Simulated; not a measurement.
# Sm3H: from a guess to a relaxed structure, part 2 of 2

Where does this trial cell of Sm3H go when cell and atoms are let free?

DFT PBE, scalar-relativistic, plane waves, PAW; 4f electrons in the core of a trivalent norm-conserving potential. The steps go on from the part before.

**4. Relaxation on the finer mesh**

The end of the coarse run is made exact in the group found at a tolerance of 0.06 Å and reduced to its primitive cell.

Contents of input.yaml:

```yaml
crystal:
  lattice:
    - [6.079119186, 0.0, 0.0]
    - [0.0, 6.079119186, 0.0]
    - [0.0, 0.0, 6.079119186]
  atoms:
    - { symbol: Sm, position: [0.25, 0.0, 0.5] }
    - { symbol: Sm, position: [0.75, 0.0, 0.5] }
    - { symbol: Sm, position: [0.0, 0.5, 0.25] }
    - { symbol: Sm, position: [0.0, 0.5, 0.75] }
    - { symbol: Sm, position: [0.5, 0.75, 0.0] }
    - { symbol: Sm, position: [0.5, 0.25, 0.0] }
    - { symbol: H, position: [0.0, 0.0, 0.0] }
    - { symbol: H, position: [0.5, 0.5, 0.5] }
basis:
  ecutwfc: 690
kpoints:
  mp_grid: { grid: [6, 6, 6] }
hamiltonian:
  xc: pbe
  pseudopotentials:
    kind: paw
    paw: { Sm: "pseudopotentials/pbe/nc/lanthanide_3plus/Sm.nc.paw" }
scf:
  occupations: { method: gaussian, width: 0.1 }
output:
  forces: true
  stress: true
  eigenvalues: true
relax:
  adjacent_minimum: "off"
  f_tol: 0.01
  max_steps: 80
  cell: { stress_tol: 0.05 }
```

On the command line:

```
$ dft run input.yaml --threads 1 --pin off --max-ram 2560MiB --backend cpu --events-out ev --progress --plain --runs-dir out
```

What it wrote, shortened:

```text
Warning: RAYON_NUM_THREADS=1 ignored (pool sized by the plan → 1); use --threads N
Sm: read from a norm-conserving record beside PAW files; such a site has no one-centre terms, and under a hybrid no exact exchange with its core (scaled_semilocal), whatever hamiltonian.pseudopotentials.frozen_core_exchange says
[...]
Pseudopotentials: kind: paw
Pseudopotential: Sm, nc, valence charge 11, recommended cutoff 680.284656 eV (normal), <dir>
Pseudopotential: H, paw, valence charge 1, recommended cutoff 420 eV (normal), H.paw
Functional definition: PBE
[...]
Crystal: 8 atoms, lattice volume = 224.658 Å³
Basis set: ecut = 690 eV, 9171 PW (Γ), exchange–correlation on 108×108×108 points (8 copies of the dense FFT grid, shifted against one another)
Bands: 42, of which v1, the nominal top of the filled ones, is band 34 counted from 1 (33 counted from 0)
Symmetry: 48 space group operations
[...]
  cell:  # Å, volume = 223.6097 Å³
    - [6.069648900370725, -1.925929944387236e-34, -1.6049416203226965e-35]
    - [-1.925929944387236e-34, 6.069648900370725, 8.024708101613482e-36]
    - [-1.6049416203226965e-35, 8.024708101613482e-36, 6.069648900370725]
  atoms:
    - { symbol: Sm, position: [0.24999999999999997, 1.9058143075045908e-35, 0.49999999999999994] }
    - { symbol: Sm, position: [0.7499999999999999, 1.509800944906234e-35, 0.49999999999999994] }
    - { symbol: Sm, position: [4.620155896980827e-36, 0.49999999999999994, 0.24999999999999997] }
    - { symbol: Sm, position: [1.0022867662845734e-51, 0.49999999999999994, 0.7499999999999999] }
    - { symbol: Sm, position: [0.49999999999999994, 0.7499999999999999, 1.6500556774931547e-37] }
    - { symbol: Sm, position: [0.49999999999999994, 0.24999999999999997, 1.6500556774931534e-37] }
    - { symbol: H, position: [1.3200445419945222e-35, -9.982836848833572e-36, -4.950167032479458e-37] }
    - { symbol: H, position: [0.49999999999999994, 0.49999999999999994, 0.49999999999999994] }
```

Run time: 86 s. Hardware: 1 thread of Arm Neoverse V1, shared host; peak memory 0.66 GiB.

Relaxation path:

```
step  energy from step 1 (eV/cell)  largest force component (eV/Å)  pressure (GPa)  volume (Å³)
   1                        0.0000                          0.0000           -0.12       224.66
   2                       -0.0004                          0.0000            0.01       223.61
   3                       -0.0004                          0.0000            0.01       223.61
```

Step 1 is the start. Step 3 repeats the geometry before it on a plane-wave basis chosen anew for that cell, so its energy need not be comparable with the rows above.

|  | before | after | change |
| --- | --- | --- | --- |
| a (Å) | 6.079 | 6.070 | -0.2 % |
| b (Å) | 6.079 | 6.070 | -0.2 % |
| c (Å) | 6.079 | 6.070 | -0.2 % |
| volume (Å³/atom) | 28.08 | 27.95 | -0.5 % |
| shortest distance (Å) | 3.040 | 3.035 | -0.2 % |
| space group (0.01 Å) | Pm-3n | Pm-3n | same |

Forces and stress were held to the start's 48 operations: a distortion of lower symmetry was not tested.

**5. Variant: xc rpbe, ecutwfc left out**

input.yaml, as its differences from that of step 4:

```diff
@@ -2,5 +2,5 @@
   lattice:
-    - [6.079119186, 0.0, 0.0]
-    - [0.0, 6.079119186, 0.0]
-    - [0.0, 0.0, 6.079119186]
+    - [6.0696489004, 0.0, 0.0]
+    - [0.0, 6.0696489004, 0.0]
+    - [0.0, 0.0, 6.0696489004]
   atoms:
@@ -14,4 +14,2 @@
     - { symbol: H, position: [0.5, 0.5, 0.5] }
-basis:
-  ecutwfc: 690
 kpoints:
@@ -19,3 +17,3 @@
 hamiltonian:
-  xc: pbe
+  xc: rpbe
   pseudopotentials:
@@ -27,8 +25,3 @@
   forces: true
+  eigenvalues: true
   stress: true
-  eigenvalues: true
-relax:
-  adjacent_minimum: "off"
-  f_tol: 0.01
-  max_steps: 80
-  cell: { stress_tol: 0.05 }
```

On the command line:

```
$ dft run input.yaml --threads 1 --pin off --max-ram 2560MiB --backend cpu --events-out ev --progress --plain --runs-dir out
```

What it wrote, shortened:

```text
Warning: RAYON_NUM_THREADS=1 ignored (pool sized by the plan → 1); use --threads N
Sm: read from a norm-conserving record beside PAW files; such a site has no one-centre terms, and under a hybrid no exact exchange with its core (scaled_semilocal), whatever hamiltonian.pseudopotentials.frozen_core_exchange says
[...]
[... 3 set-up lines as earlier in the session ...]
Functional definition: RPBE
[...]
Crystal: 8 atoms, lattice volume = 223.610 Å³
Basis set: ecut = 680.284656 eV, 9045 PW (Γ), exchange–correlation on 108×108×108 points (8 copies of the dense FFT grid, shifted against one another)
Bands: 42, of which v1, the nominal top of the filled ones, is band 34 counted from 1 (33 counted from 0)
[... 1 set-up line as earlier in the session ...]
[...]
SCF converged after 8 iterations
Free energy (F): -6571.696107 eV
[...]
E sigma→0 (E₀):  -6571.669976 eV
Entropy (-TS):   -0.052262 eV (-6.533 meV/atom)
Fermi energy:    9.535317 eV
[...]
--- Forces (eV/Å), atoms counted from 1 ---
  atom   1  Sm    -0.00000000     0.00000000     0.00000000
  atom   2  Sm     0.00000000    -0.00000000     0.00000000
  atom   3  Sm     0.00000000     0.00000000     0.00000000
  atom   4  Sm     0.00000000     0.00000000     0.00000000
  atom   5  Sm    -0.00000000     0.00000000     0.00000000
  atom   6  Sm     0.00000000    -0.00000000     0.00000000
  atom   7  H      0.00000000     0.00000000     0.00000000
  atom   8  H      0.00000000     0.00000000     0.00000000
[...]
--- Stress (GPa, compression-positive) ---
        1.542722       0.000000       0.000000
        0.000000       1.542722       0.000000
        0.000000       0.000000       1.542722
  P = ⅓ Tr σ = 1.5427 GPa (15.427 kbar)
--- Band table (eV; the first three rows and the last of 20) ---
[...]
```

Wall time 27 s (1 thread of Arm Neoverse V1, shared host); peak memory 0.63 GiB.

```tsv
run	ending	energy change	pressure (GPa)	gap (eV)	force (eV/Å)	cycles	time
step 4	converged	-	0.0	0.00	0.00	-	86 s
variant	converged	not comparable	1.5	0.00	0.00	8	27 s
```

After a change of functional the difference of the totals has no physical meaning; the pressure goes from 0.0 to 1.5 GPa. The cutoff changed too.

**6. Results**

What follows sums up all 2 parts. Changes of volume or cell count from the first structure of part 1.

| quantity | value |
| --- | --- |
| symmetry at the end (tolerance 0.05 Å) | space group Pm-3n (No. 223) |
| conventional cell | a = 6.070 Å, b = 6.070 Å, c = 6.070 Å, α = 90.00°, β = 90.00°, γ = 90.00° |
| volume | 27.95 Å³/atom |
| energy over the elements (uncorrected; H, N, O, F and Cl as molecules) | +0.62 eV/atom |
| gap on the mesh | none (metal) |

What this shows: The space group Pm-3n (No. 223) is kept, and the volume per atom grows by 13.3 % from the first guess. With a positive formation energy it can't be a ground state. No finished test with a distortion of lower symmetry is shown, so the end may be a saddle point. Spin-orbit coupling is left out for Sm. The lanthanide's 4f electrons sit in the core of its potential, so it is trivalent by construction and shows no f bands or moments.

